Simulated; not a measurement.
# Ge with one N guest: a line through a two-coordinate scan

One line of a two-coordinate grid on Ge with one N guest (9 atoms in the cell): place of N9 along a2 is varied, at place of N9 along a1 = 0.000.

Method: DFT LDA, scalar-relativistic, plane waves, PAW.

2 further runs of the same task are left out: 2 set aside as unsound or not needed.

## Step 1: The system as given

The structure is cubic, space group Fd-3m (No. 227). Conventional cell: a = 5.621 Å, b = 5.621 Å, c = 5.621 Å, α = 90.00°, β = 90.00°, γ = 90.00°. Around Ge (site symmetry -43m) lie 4 Ge at 2.43 Å.

As a file:

```
Ge
1.0
     0.00000    2.81071    2.81071
     2.81071    0.00000    2.81071
     2.81071    2.81071    0.00000
Ge
2
Direct
  0.50000 0.50000 0.50000
  0.75000 0.75000 0.75000
```

It is the result of an earlier relaxation at this level (volume 22.20 Å³/atom; gap on the mesh: none (metal)).

## Step 2: What is varied

Atoms count from 1 in the order of the input.

A guest moved over a lattice plane through the rigid host; the plane is (0 1 1) of the conventional cell, half-way across the widest gap between atomic layers, origin above Ge5.

- place of N9 along a1: 12 values from 0.000 to 0.917, periodic
- place of N9 along a2: 12 values from 0.000 to 0.917, periodic

Nothing else is relaxed (host rigid, guest held in the plane). Points are written as (first, second).

The two vectors of the plane (Å): (5.621, 0.000, 0.000); (0.000, 2.811, -2.811).

## Step 3: Grid point (0/12, 2/12) of the map's two axes

The input, input.yaml:

```yaml
crystal:
  lattice:
    - [5.6214248924, 0.0, 0.0]
    - [0.0, -5.6214248924, 0.0]
    - [0.0, 0.0, -5.6214248924]
  atoms:
    - { symbol: Ge, position: [0.5, 0.0, 0.0] }
    - { symbol: Ge, position: [0.0, 0.5, 0.0] }
    - { symbol: Ge, position: [0.0, 0.0, 0.5] }
    - { symbol: Ge, position: [0.5, 0.5, 0.5] }
    - { symbol: Ge, position: [0.75, 0.75, 0.75] }
    - { symbol: Ge, position: [0.25, 0.25, 0.75] }
    - { symbol: Ge, position: [0.25, 0.75, 0.25] }
    - { symbol: Ge, position: [0.75, 0.25, 0.25] }
    - { symbol: "N", position: [0.75, 0.5416666667, 0.7083333333] }
basis:
  ecutwfc: 420
kpoints:
  mp_grid: { grid: [6, 6, 6] }
hamiltonian:
  xc: lda
  pseudopotentials: { kind: paw, paw: { folder: soft_1 } }
scf:
  occupations: { method: gaussian, width: 0.15 }
output:
  forces: true
  stress: true
  eigenvalues: true
  write_density: true
  write_potential: true
  elf: true
  volumetric_format: npy
```

On the command line:

```sh
$ dft run input.yaml --threads 4 --pin off --max-ram 8192MiB --backend cpu --events-out ev --progress --plain --runs-dir out
```

Log:

```text
Warning: <dir> the record states the generating functional pbe (its physics header spells it `PBE`), which answers neither for hamiltonian.xc's functional nor for the lda family's — results may be inconsistent (PPs are generated against a specific XC)
Warning: <dir> the record states the generating functional pbe (its physics header spells it `PBE`), which answers neither for hamiltonian.xc's functional nor for the lda family's — results may be inconsistent (PPs are generated against a specific XC)
Warning: RAYON_NUM_THREADS=4 ignored (pool sized by the plan → 4); use --threads N
Engine: dft, x86_64-unknown-linux-gnu
Pseudopotentials: kind: paw
Pseudopotential: Ge, paw, valence charge 14, recommended cutoff 420 eV (normal), <dir>
Pseudopotential: N, paw, valence charge 5, recommended cutoff 420 eV (normal), <dir>
Functional definition: SPW92
  exchange = slater_x
  correlation = pw_c
Crystal: 9 atoms, lattice volume = 177.639 Å³
Basis set: ecut = 420 eV, 3431 PW (Γ)
Bands: 71, of which v1, the nominal top of the filled ones, is band 59 counted from 1 (58 counted from 0)
Symmetry: 1 space group operations
Space group: P1 (ITA 1), of the structure as read, at distance tolerance 5.6e-5 Å
k-points: 112 of 216 (time reversal used)
Non-local potential: Ge, projectors of the file, l = 0: 2, l = 1: 2, l = 2: 3, l = 3: 1
Non-local potential: N, projectors of the file, l = 0: 2, l = 1: 2, l = 2: 1
PAW form: soft (Blöchl's): semilocal exchange-correlation on the pseudo side does not see the compensation charge
PAW frozen core: Ge, regenerated for the run's functional, and the local potential with it (the file was generated under x = pbe(κ = 0.804, μ = 0.2195149727645171), c = pbe(β = 0.06672455060314922))
PAW frozen core: N, regenerated for the run's functional, and the local potential with it (the file was generated under x = pbe(κ = 0.804, μ = 0.2195149727645171), c = pbe(β = 0.06672455060314922))
PAW one-centre angular grid: Ge, 590 points (default); XC on 64 Gauss nodes
PAW one-centre angular grid: N, 110 points (default); XC on 64 Gauss nodes
Initial density: superposition of atomic densities (chi_scale 0.1, normalization cell, long waves kept (reshape's long-wave potential 0.19 eV rms))
Initial wavefunctions: pseudopotential atomic-orbital guess
Functional: x = slater, c = lda
SCF iter   1: F=—  HF=-34085.021781 eV  |F-HF|=—  |Δ(HF+E_count)|=         —  Δρ=7.32e-2  dr2=8.89e0  ethr=3.10e-3  ⟨swp⟩=6.7  Hψ=29126  notcnv=0
preconditioner: auto → Kerker (q_TF=auto, 2.545 Å⁻¹)  [metal: Δε(μ)=0.014 eV  Ē_g=22.600 eV  σ=0.150 eV  W_gap=0.05  n_scr=56 (ndim 8)  ℏωp=30.1 eV  f_vac=0.000  D(μ)=3.34/eV (n_scr^D=18)]
SCF iter   2: F=—  HF=-34083.059288 eV  |F-HF|=—  |Δ(HF+E_count)|=    1.96e0  Δρ=2.95e-2  dr2=1.93e0  ethr=3.10e-3  ⟨swp⟩=3.0  Hψ=16963  notcnv=0  defer=631
SCF iter   3: F=—  HF=-34082.705826 eV  |F-HF|=—  |Δ(HF+E_count)|=   3.53e-1  Δρ=1.46e-2  dr2=6.25e-1  ethr=1.65e-3  ⟨swp⟩=2.0  Hψ=11146  notcnv=0  defer=627
SCF iter   4: F=—  HF=-34082.528212 eV  |F-HF|=—  |Δ(HF+E_count)|=   1.78e-1  Δρ=3.73e-3  dr2=4.68e-2  ethr=5.34e-4  ⟨swp⟩=2.0  Hψ=14686  notcnv=0  defer=627
SCF iter   5: F=—  HF=-34082.525819 eV  |F-HF|=—  |Δ(HF+E_count)|=   2.39e-3  Δρ=2.05e-3  dr2=1.06e-2  ethr=4.00e-5  ⟨swp⟩=2.0  Hψ=14213  notcnv=0  defer=627
SCF iter   6: F=—  HF=-34082.518638 eV  |F-HF|=—  |Δ(HF+E_count)|=   7.18e-3  Δρ=8.36e-4  dr2=1.79e-3  ethr=9.06e-6  ⟨swp⟩=2.0  Hψ=14067  notcnv=0  defer=627
SCF iter   7: F=—  HF=-34082.518531 eV  |F-HF|=—  |Δ(HF+E_count)|=   1.07e-4  Δρ=2.74e-4  dr2=2.41e-4  ethr=1.53e-6  ⟨swp⟩=2.0  Hψ=13931  notcnv=0  defer=627
SCF iter   8: F=—  HF=-34082.518539 eV  |F-HF|=—  |Δ(HF+E_count)|=   8.43e-6  Δρ=1.22e-4  dr2=5.39e-5  ethr=2.06e-7  ⟨swp⟩=2.0  Hψ=13890  notcnv=0  defer=627
SCF iter   9: F=—  HF=-34082.518502 eV  |F-HF|=—  |Δ(HF+E_count)|=   3.70e-5  Δρ=7.03e-5  dr2=2.02e-5  ethr=4.61e-8  ⟨swp⟩=2.0  Hψ=14327  notcnv=0  defer=627
SCF iter  10: F=—  HF=-34082.518501 eV  |F-HF|=—  |Δ(HF+E_count)|=   1.45e-6  Δρ=4.49e-5  dr2=6.98e-6  ethr=1.73e-8  ⟨swp⟩=2.0  Hψ=13865  notcnv=0  defer=627
SCF iter  11: F=—  HF=-34082.518500 eV  |F-HF|=—  |Δ(HF+E_count)|=   5.47e-7  Δρ=3.79e-5  dr2=2.48e-6  ethr=5.96e-9  ⟨swp⟩=2.0  Hψ=13909  notcnv=0  defer=627
SCF iter  12: F=—  HF=-34082.518500 eV  |F-HF|=—  |Δ(HF+E_count)|=   4.90e-7  Δρ=7.19e-6  dr2=1.08e-7  ethr=2.12e-9  ⟨swp⟩=2.0  Hψ=13894  notcnv=0  defer=627
SCF iter  13: F=-34082.518500 eV  HF=-34082.518500 eV  |F-HF|=4.45e-9  |Δ(HF+E_count)|=   2.96e-8  Δρ=2.09e-6  dr2=1.28e-8  ethr=8.55e-11  ⟨swp⟩=15.2  Hψ=54098  notcnv=0
SCF 1 converged in 13 iterations: F = -34082.518500 eV  dr2 = 1.28e-8
SCF converged after 13 iterations
Free energy (F): -34082.518500 eV
Harris-Foulkes:  -34082.518500 eV  (|F-HF|=4.45e-9)
Internal energy: -34082.476208 eV  (E = F + TS)
E sigma→0 (E₀):  -34082.497354 eV
Entropy (-TS):   -0.042292 eV (-4.699 meV/atom)
Fermi energy:    8.731213 eV
--- Per-component energies (eV) ---
  E_band       = -1200.827319
  E_kinetic    = 899.639733
  E_local      = -18388.168383  (includes V_loc(G=0)·N_el)
  E_nonlocal   = 1819.112073
  E_hartree    = 8731.096629
  E_xc         = -638.486479
  E_vxc        = -609.964940  (∫ρ·V_xc dr)
  E_paw        = -15597.075846  (= ΣΔE_a)
  E_vpaw       = -2383.640552  (= ΣTr[D̂ρ^β])
  E_aug_tail   = 0.001114  (compensation charges beyond the density's cutoff)
  E_ewald      = -10923.941705
  E_core_change = 15.346656  (= ΣΔE_core)
  E_smearing   = -0.042292  (= −TS)
  E_closure    = -0.000000  (closes the sum)
  Σ components = -34082.518500   (vs F -34082.518500, Δ=0.00e0)
--- Forces (eV/Å), atoms counted from 1 ---
  atom   1  Ge     0.00004730    -0.45402866    -0.07531765
  atom   2  Ge     1.02288051     1.46206459    -1.06730555
  atom   3  Ge     0.22698471    -0.85477669     0.02131339
  atom   4  Ge    -1.51656137     2.76121792     1.54620774
  atom   5  Ge     1.02268739   -75.10060674   -15.34077980
  atom   6  Ge    -0.12773985     0.05565536     0.15957562
  atom   7  Ge     0.13722776    -0.59985810    -0.13435193
  atom   8  Ge    -0.19290956     0.13736708     0.27797037
  atom   9  N     -0.57260618    72.59298362    14.61267722
  max |Σ_I F_I| component: 1.84e-5 eV/Å
--- Stress (GPa, compression-positive) ---
        5.729108      -2.251854      -3.887416
       -2.251854      83.610812      16.909363
       -3.887416      16.909363       8.971931
  P = ⅓ Tr σ = 32.7706 GPa (327.706 kbar)
--- Band table (eV; the first three rows and the last of 112) ---
  k-point 0: bands = ["-20.1225", "-18.1045", "-17.8776", "-17.1923", "-17.1545", "-16.3625", "-16.2925", "-16.2742", "-16.2579", "-16.2339", "-16.2024", "-16.2004", "-16.1960", "-16.1509", "-16.1112", "-16.0051", "-15.9780", "-15.9579", "-15.9524", "-15.9272", "-15.9191", "-15.9034", "-15.8798", "-15.8590", "-15.8448", "-15.8313", "-15.8134", "-15.8095", "-15.8041", "-15.7837", "-15.7389", "-15.7208", "-15.7161", "-15.7018", "-15.6924", "-15.6862", "-15.6787", "-15.6485", "-15.6322", "-15.6273", "-9.1103", "-3.3149", "-1.9324", "-0.5869", "-0.1939", "-0.1100", "-0.0299", "2.3333", "3.0280", "3.1495", "4.6591", "5.7105", "5.7676", "5.8659", "6.9828", "7.2465", "7.6382", "8.7695", "8.8182", "9.2821", "9.3693", "9.4161", "9.4942", "10.6763", "10.9359", "10.9963", "12.1344", "13.3542", "13.4231", "15.6155", "15.7947"]
  k-point 1: bands = ["-20.1226", "-18.1046", "-17.8776", "-17.1923", "-17.1545", "-16.3623", "-16.2924", "-16.2745", "-16.2573", "-16.2341", "-16.2048", "-16.2021", "-16.1938", "-16.1499", "-16.1106", "-16.0043", "-15.9774", "-15.9587", "-15.9497", "-15.9261", "-15.9173", "-15.9101", "-15.8737", "-15.8603", "-15.8423", "-15.8321", "-15.8188", "-15.8150", "-15.7989", "-15.7846", "-15.7378", "-15.7210", "-15.7169", "-15.7031", "-15.6899", "-15.6864", "-15.6817", "-15.6491", "-15.6305", "-15.6258", "-9.1039", "-3.3140", "-1.9501", "-0.7604", "-0.5219", "-0.0712", "0.6757", "2.1657", "3.0329", "3.1272", "4.5428", "5.6628", "5.7556", "5.8333", "6.9166", "6.9616", "7.5498", "7.8837", "8.6677", "9.5599", "9.9372", "10.0802", "10.2430", "10.6538", "11.3313", "11.5166", "12.3093", "13.0252", "13.3745", "15.9796", "16.1314"]
  k-point 2: bands = ["-20.1226", "-18.1046", "-17.8776", "-17.1923", "-17.1544", "-16.3619", "-16.2921", "-16.2751", "-16.2561", "-16.2345", "-16.2098", "-16.2034", "-16.1918", "-16.1481", "-16.1093", "-16.0025", "-15.9763", "-15.9591", "-15.9443", "-15.9262", "-15.9183", "-15.9128", "-15.8685", "-15.8611", "-15.8376", "-15.8343", "-15.8267", "-15.8192", "-15.7986", "-15.7854", "-15.7342", "-15.7233", "-15.7169", "-15.7062", "-15.6898", "-15.6872", "-15.6820", "-15.6510", "-15.6268", "-15.6236", "-9.0908", "-3.3185", "-1.9770", "-1.1152", "-0.4532", "-0.0242", "1.4612", "1.9366", "2.8858", "3.1048", "4.4262", "5.2645", "5.6427", "5.9575", "6.5838", "6.7735", "7.1088", "7.5632", "8.5162", "10.1345", "10.4733", "11.0331", "11.1736", "11.4902", "11.8587", "12.2993", "12.6830", "13.2257", "13.7845", "15.2757", "15.3716"]
  k-point 111: bands = ["-20.1224", "-18.1045", "-17.8776", "-17.1923", "-17.1543", "-16.3632", "-16.2939", "-16.2741", "-16.2531", "-16.2332", "-16.2035", "-16.2031", "-16.1951", "-16.1486", "-16.1118", "-16.0014", "-15.9824", "-15.9707", "-15.9399", "-15.9227", "-15.9216", "-15.9038", "-15.8909", "-15.8636", "-15.8385", "-15.8237", "-15.8072", "-15.8064", "-15.7994", "-15.7938", "-15.7395", "-15.7217", "-15.7114", "-15.7023", "-15.6922", "-15.6864", "-15.6624", "-15.6579", "-15.6449", "-15.6307", "-9.0510", "-2.7579", "-2.0008", "-1.8206", "-0.4366", "0.1316", "0.4942", "0.6115", "3.4453", "3.9484", "4.3660", "4.7600", "7.3680", "7.3831", "7.4783", "7.5893", "7.5995", "8.0107", "8.2613", "8.7564", "9.8233", "10.0065", "11.2690", "11.7670", "12.4010", "12.5626", "12.6613", "12.6962", "13.3519", "14.1125", "14.2310"]
```

It took 33 s on 4 threads of Intel Xeon 6975P-C (Granite Rapids), shared host; peak memory 1.2 GiB.

Density in a lattice plane of the grid's cell (edges 5.62 and 5.62 Å, at 0.750 of the third edge), which holds Ge and N.

Values in e/Å³, 12 rows by 12 columns:
```
 0.15  0.09  0.07  0.06  0.08  0.13  0.23  0.29  0.35  0.44  0.37  0.24
 0.15  0.06  0.03  0.04  0.09  0.33  0.93  1.28  1.79  6.33  1.50  0.40
 0.15  0.05  0.03  0.04  0.15  0.88  3.23  4.37  8.36 40.30  6.11  0.50
 0.15  0.06  0.03  0.04  0.16  0.91  3.27  3.99  2.67  7.05  1.61  0.39
 0.15  0.09  0.06  0.05  0.11  0.37  0.93  1.02  0.61  0.45  0.35  0.24
 0.16  0.15  0.15  0.14  0.15  0.18  0.23  0.22  0.15  0.12  0.14  0.15
 0.15  0.24  0.37  0.45  0.36  0.22  0.14  0.09  0.05  0.04  0.06  0.10
 0.15  0.37  1.60  7.04  1.72  0.36  0.15  0.06  0.03  0.03  0.04  0.07
 0.14  0.45  6.34 40.31  7.04  0.46  0.15  0.05  0.03  0.03  0.03  0.06
 0.15  0.37  1.51  6.34  1.60  0.37  0.15  0.07  0.04  0.03  0.04  0.07
 0.15  0.24  0.37  0.46  0.37  0.24  0.15  0.09  0.06  0.06  0.07  0.10
 0.15  0.15  0.15  0.14  0.14  0.14  0.14  0.13  0.12  0.13  0.14  0.15
```
Columns run along the first of these edges and rows up along the second, over one cell in 12 and 12 even steps from the bottom left corner. Atoms in the plane (fractional): Ge at (0.75, 0.75), Ge at (0.25, 0.25), N at (0.54, 0.71).

ELF in the same plane.

Ten even steps from '0' (0.01) to '9' (0.87):
```
433322211111112233445654
422110000112344444445665
421000001357787643334676
421000013789889742212576
420000015999536843611566
421000026998414852322566
431000014899757964334566
432110002478888864444566
443221101135676543334565
444444322122333221123455
455665554432211100012344
456655555554321000001233
455543334555421000000123
455431223455421000000012
455422632455421000000012
455421213455431000000012
456543334566532100000123
466655555666532110011223
456665555554432111122334
444544444332221122344444
```
Columns run along the first of these edges and rows up along the second, over one cell in 24 and 20 even steps from the bottom left corner. Atoms in the plane (fractional): Ge at (0.75, 0.75), Ge at (0.25, 0.25), N at (0.54, 0.71).

Both are smooth fields of the valence electrons: close to the nuclei they are not physical.

The highest ELF values outside the cores: 0.88 beside N, off the lines to its neighbours, 0.8 Å from N; 0.77 on the Ge–Ge line, 1.2 Å from Ge; 0.71 between the atoms, 1.3 Å from Ge.

## Step 4: The run at (0/12, 3/12) of the map's two axes

input.yaml, as its differences from that of step 3:

```diff
@@ -14,3 +14,3 @@
     - { symbol: Ge, position: [0.75, 0.25, 0.25] }
-    - { symbol: "N", position: [0.75, 0.5416666667, 0.7083333333] }
+    - { symbol: "N", position: [0.75, 0.5, 0.75] }
 basis:
```

On the command line:

```sh
$ dft run input.yaml --threads 4 --pin off --max-ram 8192MiB --backend cpu --events-out ev --progress --plain --runs-dir out
```

Log, cut to the lines that bear on the results:

```text
Warning: <dir> the record states the generating functional pbe (its physics header spells it `PBE`), which answers neither for hamiltonian.xc's functional nor for the lda family's — results may be inconsistent (PPs are generated against a specific XC)
[...]
Warning: RAYON_NUM_THREADS=4 ignored (pool sized by the plan → 4); use --threads N
[...]
[... 4 set-up lines as earlier in the session ...]
[...]
Crystal: 9 atoms, lattice volume = 177.639 Å³
Basis set: ecut = 420 eV, 3431 PW (Γ)
Bands: 71, of which v1, the nominal top of the filled ones, is band 59 counted from 1 (58 counted from 0)
Symmetry: 4 space group operations
Space group: Cmm2 (ITA 35), of the structure as read, at distance tolerance 5.6e-5 Å
k-points: 52 of 216 (time reversal used)
[...]
SCF iter   1: F=—  HF=-34093.858768 eV  |F-HF|=—  |Δ(HF+E_count)|=         —  Δρ=5.16e-2  dr2=4.85e0  ethr=3.10e-3  ⟨swp⟩=6.7  Hψ=13616  notcnv=0
[...]
SCF iter  11: F=-34092.430355 eV  HF=-34092.430355 eV  |F-HF|=2.72e-8  |Δ(HF+E_count)|=   1.58e-8  Δρ=6.83e-6  dr2=8.30e-8  ethr=8.55e-11  ⟨swp⟩=14.1  Hψ=28413  notcnv=0
[...]
SCF converged after 11 iterations
Free energy (F): -34092.430355 eV
[...]
E sigma→0 (E₀):  -34092.408928 eV
Entropy (-TS):   -0.042855 eV (-4.762 meV/atom)
Fermi energy:    8.696939 eV
[...]
--- Forces (eV/Å), atoms counted from 1 ---
  atom   1  Ge     0.00497242    -0.36653640     0.00497242
  atom   2  Ge     0.77234941     1.88245840    -0.77234941
  atom   3  Ge    -0.00497242    -0.36653640    -0.00497242
  atom   4  Ge    -0.77234941     1.88245840     0.77234941
  atom   5  Ge     0.00000000   -28.35296935    -0.00000000
  atom   6  Ge    -0.00000000     0.15855618    -0.00000000
  atom   7  Ge     0.00000000    -0.72207804    -0.00000000
  atom   8  Ge     0.00000000     0.15855618    -0.00000000
[...]
--- Stress (GPa, compression-positive) ---
        4.765975       0.000000      -2.971389
        0.000000      38.327072      -0.000000
       -2.971389       0.000000       4.765975
  P = ⅓ Tr σ = 15.9530 GPa (159.530 kbar)
--- Band table (eV; the first three rows and the last of 52) ---
[...]
```

Wall time 13 s (4 threads of Intel Xeon 6975P-C (Granite Rapids), shared host); peak memory 0.86 GiB.

Axes a, b and c in the maps are those of this run's conventional cell (a, b, c = 7.950, 7.950, 5.621 Å).

Density in a lattice plane of the grid's cell (edges 7.95 and 7.95 Å, at 0.500 of the third edge), which holds Ge and N.

Ten even steps from ' ' (0.02 e/Å³) to '@' (45.81 e/Å³):
```
::..                    ::                    ..
                                                
                                                
                                                
                                                
                                                
                                                
                                                
::                    ..::..                    
@@--                  --@@--                  --
::                    ..::..                    
                                                
                                                
                                                
                                                
                                                
                                                
                                                
::..                    ::                    ..
@@--                  --@@--                  --
```
Columns run along the first of these edges and rows up along the second, over one cell in 24 and 20 even steps from the bottom left corner. Atoms in the plane (fractional): Ge at (0.00, 0.00), Ge at (0.50, 0.50), Ge at (0.00, 0.50), Ge at (0.50, 0.00), N at (0.00, 0.75), N at (0.50, 0.25).

ELF in the same plane.

Ten even steps from '0' (0.02) to '9' (0.83):
```
124554456653235665445542
333322224555555542222333
765200001245554210000256
589610000135553100001698
069830000135653100003896
589610000135553100001698
765200001245554210000256
333322224555555542222333
124554456653235665445542
824675557642924675557642
235665445542124554456653
555542222333333322224555
554210000256765200001245
553100001698589610000135
653100003896069830000135
553100001698589610000135
554210000256765200001245
555542222333333322224555
235665445542124554456653
924675557642824675557642
```
Columns run along the first of these edges and rows up along the second, over one cell in 24 and 20 even steps from the bottom left corner. Atoms in the plane (fractional): Ge at (0.00, 0.00), Ge at (0.50, 0.50), Ge at (0.00, 0.50), Ge at (0.50, 0.00), N at (0.00, 0.75), N at (0.50, 0.25).

Both are smooth fields of the valence electrons: close to the nuclei they are not physical.

The highest ELF values outside the cores: 0.88 beside N, off the lines to its neighbours, 0.6 Å from N; 0.76 on the Ge–Ge line, 1.2 Å from Ge; 0.64 beside Ge, off the lines to its neighbours, 1.2 Å from Ge.

## Step 5: Point (0/12, 4/12) of the map's two axes

input.yaml, as its differences from that of step 4:

```diff
@@ -14,3 +14,3 @@
     - { symbol: Ge, position: [0.75, 0.25, 0.25] }
-    - { symbol: "N", position: [0.75, 0.5, 0.75] }
+    - { symbol: "N", position: [0.75, 0.4583333333, 0.7916666667] }
 basis:
```

On the command line:

```sh
$ dft run input.yaml --threads 4 --pin off --max-ram 8192MiB --backend cpu --events-out ev --progress --plain --runs-dir out
```

Log, cut to the lines that bear on the results:

```text
Warning: <dir> the record states the generating functional pbe (its physics header spells it `PBE`), which answers neither for hamiltonian.xc's functional nor for the lda family's — results may be inconsistent (PPs are generated against a specific XC)
[...]
Warning: RAYON_NUM_THREADS=4 ignored (pool sized by the plan → 4); use --threads N
[...]
[... 4 set-up lines as earlier in the session ...]
[...]
Crystal: 9 atoms, lattice volume = 177.639 Å³
Basis set: ecut = 420 eV, 3431 PW (Γ)
Bands: 71, of which v1, the nominal top of the filled ones, is band 59 counted from 1 (58 counted from 0)
[... 2 set-up lines as earlier in the session ...]
k-points: 112 of 216 (time reversal used)
[...]
SCF iter   1: F=—  HF=-34096.466642 eV  |F-HF|=—  |Δ(HF+E_count)|=         —  Δρ=3.82e-2  dr2=2.92e0  ethr=3.10e-3  ⟨swp⟩=6.5  Hψ=30695  notcnv=0
[...]
SCF iter  11: F=-34095.648435 eV  HF=-34095.648435 eV  |F-HF|=1.65e-8  |Δ(HF+E_count)|=   5.67e-8  Δρ=2.21e-6  dr2=2.20e-8  ethr=8.55e-11  ⟨swp⟩=14.6  Hψ=54771  notcnv=0
[...]
SCF converged after 11 iterations
Free energy (F): -34095.648435 eV
[...]
E sigma→0 (E₀):  -34095.626878 eV
Entropy (-TS):   -0.043113 eV (-4.790 meV/atom)
Fermi energy:    8.621540 eV
[...]
--- Forces (eV/Å), atoms counted from 1 ---
  atom   1  Ge    -0.02154099    -0.27435705     0.05238950
  atom   2  Ge     1.48833225     1.71822711    -1.12974052
  atom   3  Ge     0.05858790    -0.15039962     0.02829127
  atom   4  Ge    -0.30706992     0.91367150     0.40311604
  atom   5  Ge    -0.91263251    -6.78026220     1.26556980
  atom   6  Ge     0.33774887     0.15679216    -0.12188544
  atom   7  Ge    -0.07638667    -0.55525995     0.09167804
  atom   8  Ge    -0.03129429     0.24035839    -0.38747714
[...]
--- Stress (GPa, compression-positive) ---
        5.322966       1.533775      -3.089477
        1.533775      11.316621      -2.542653
       -3.089477      -2.542653       5.252271
  P = ⅓ Tr σ = 7.2973 GPa (72.973 kbar)
--- Band table (eV; the first three rows and the last of 112) ---
[...]
```

Run time: 26 s. Hardware: 4 threads of Intel Xeon 6975P-C (Granite Rapids), shared host; peak memory 1.2 GiB.

[end of part 1 of 2]
